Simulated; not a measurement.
Debugging Fermi-surface readings of In, space group P6_3/mmc (unnamed code's Python interface).

The script, `fermi_in.py`:
```python
"""Fermi surface readings for In."""

import dft as az


def main() -> None:
    xtal = (
        az.Lattice.from_parameters(3.335485, 3.335485, 5.509143, alpha=90, beta=90, gamma=2.0944)
        .space_group(194)
        .atom("In", (1 / 3, 2 / 3, 0.25))
    )

    setup = (
        xtal.calculation().scf(max_iterations=70)
        .functional(az.Functional.PBESOL)
        .basis(450)  # cutoff of the orbital basis
        .kpoints(spacing=0.2)  # sampling of the Brillouin zone
        .occupations("fermi_dirac", width=0.15)  # fractional filling near the Fermi level
        .eigenstates(nscf_kmesh=(10, 10, 6), level_slopes=True)
    )
    surface = setup.run(threads=1).fermi_surface().to_plain()
    for way, reading in surface.items():
        if reading:
            rho_lambda = [f"{v:.3e}" for v in reading["resistivity_times_mean_free_path_ohm_m2"]]
            print(f"{way:24s} area {reading['spin_summed_area_per_ang2']:8.3f} 1/A^2  rho*lambda (ohm m^2) {rho_lambda}")


if __name__ == "__main__":
    main()
```

```console
$ python fermi_in.py
Traceback (most recent call last):
  File "fermi_in.py", line 29, in <module>
    main()
    ~~~~^^
  File "fermi_in.py", line 21, in main
    surface = setup.run(threads=1).fermi_surface().to_plain()
              ~~~~~~~~~^^^^^^^^^^^
  ...
dft.RefusalError: inconsistent input (crystal.space_group, crystal.lattice): declared `space_group: 194` (P63/mmc, 24 operations) but `lattice` does not keep the declared group: it misses 16 of those operations, the farthest by the fraction 6.7e3 of a squared length, over `crystal.symmetry.tolerance` (1.0e-5). Give `lattice` as the cell of the setting that is read, by lengths and angles (beside no `position_ang`) or with its vectors to more decimals; a cell that is strained on purpose has another group: declare that one
```
(Library frames cut from the traceback.)

What is wrong, and how is it mended?

The fault: the angle is read in degrees, and radians were typed. The cap on steps that the faulty run carried goes too. The correction:

`fermi_in.py`
```python
"""Fermi surface readings for In."""

import dft as az


def main() -> None:
    xtal = (
        az.Lattice.from_parameters(3.335485, 3.335485, 5.509143, alpha=90, beta=90, gamma=120)
        .space_group(194)
        .atom("In", (1 / 3, 2 / 3, 0.25))
    )

    setup = (
        xtal.calculation()
        .functional(az.Functional.PBESOL)
        .basis(450)  # cutoff of the orbital basis
        .kpoints(spacing=0.2)  # sampling of the Brillouin zone
        .occupations("fermi_dirac", width=0.15)  # fractional filling near the Fermi level
        .eigenstates(nscf_kmesh=(10, 10, 6), level_slopes=True)
    )
    surface = setup.run(threads=1).fermi_surface().to_plain()
    for way, reading in surface.items():
        if reading:
            rho_lambda = [f"{v:.3e}" for v in reading["resistivity_times_mean_free_path_ohm_m2"]]
            print(f"{way:24s} area {reading['spin_summed_area_per_ang2']:8.3f} 1/A^2  rho*lambda (ohm m^2) {rho_lambda}")


if __name__ == "__main__":
    main()
```

The mended script runs so:

```console
$ python fermi_in.py
by_tetrahedra            area   34.912 1/A^2  rho*lambda (ohm m^2) ['1.008e-15', '1.008e-15', '6.937e-16']
by_slopes                area   40.605 1/A^2  rho*lambda (ohm m^2) ['7.568e-16', '7.568e-16', '7.453e-16']
on_every_second_point    area   31.668 1/A^2  rho*lambda (ohm m^2) ['1.054e-15', '1.054e-15', '8.262e-16']
```

Caveats:
- This isn't the structure that In takes at ambient conditions.
- Wall time of the script: 4.7 s on 1 thread of Arm Neoverse V2, with other jobs on the host, peak memory 0.38 GiB.
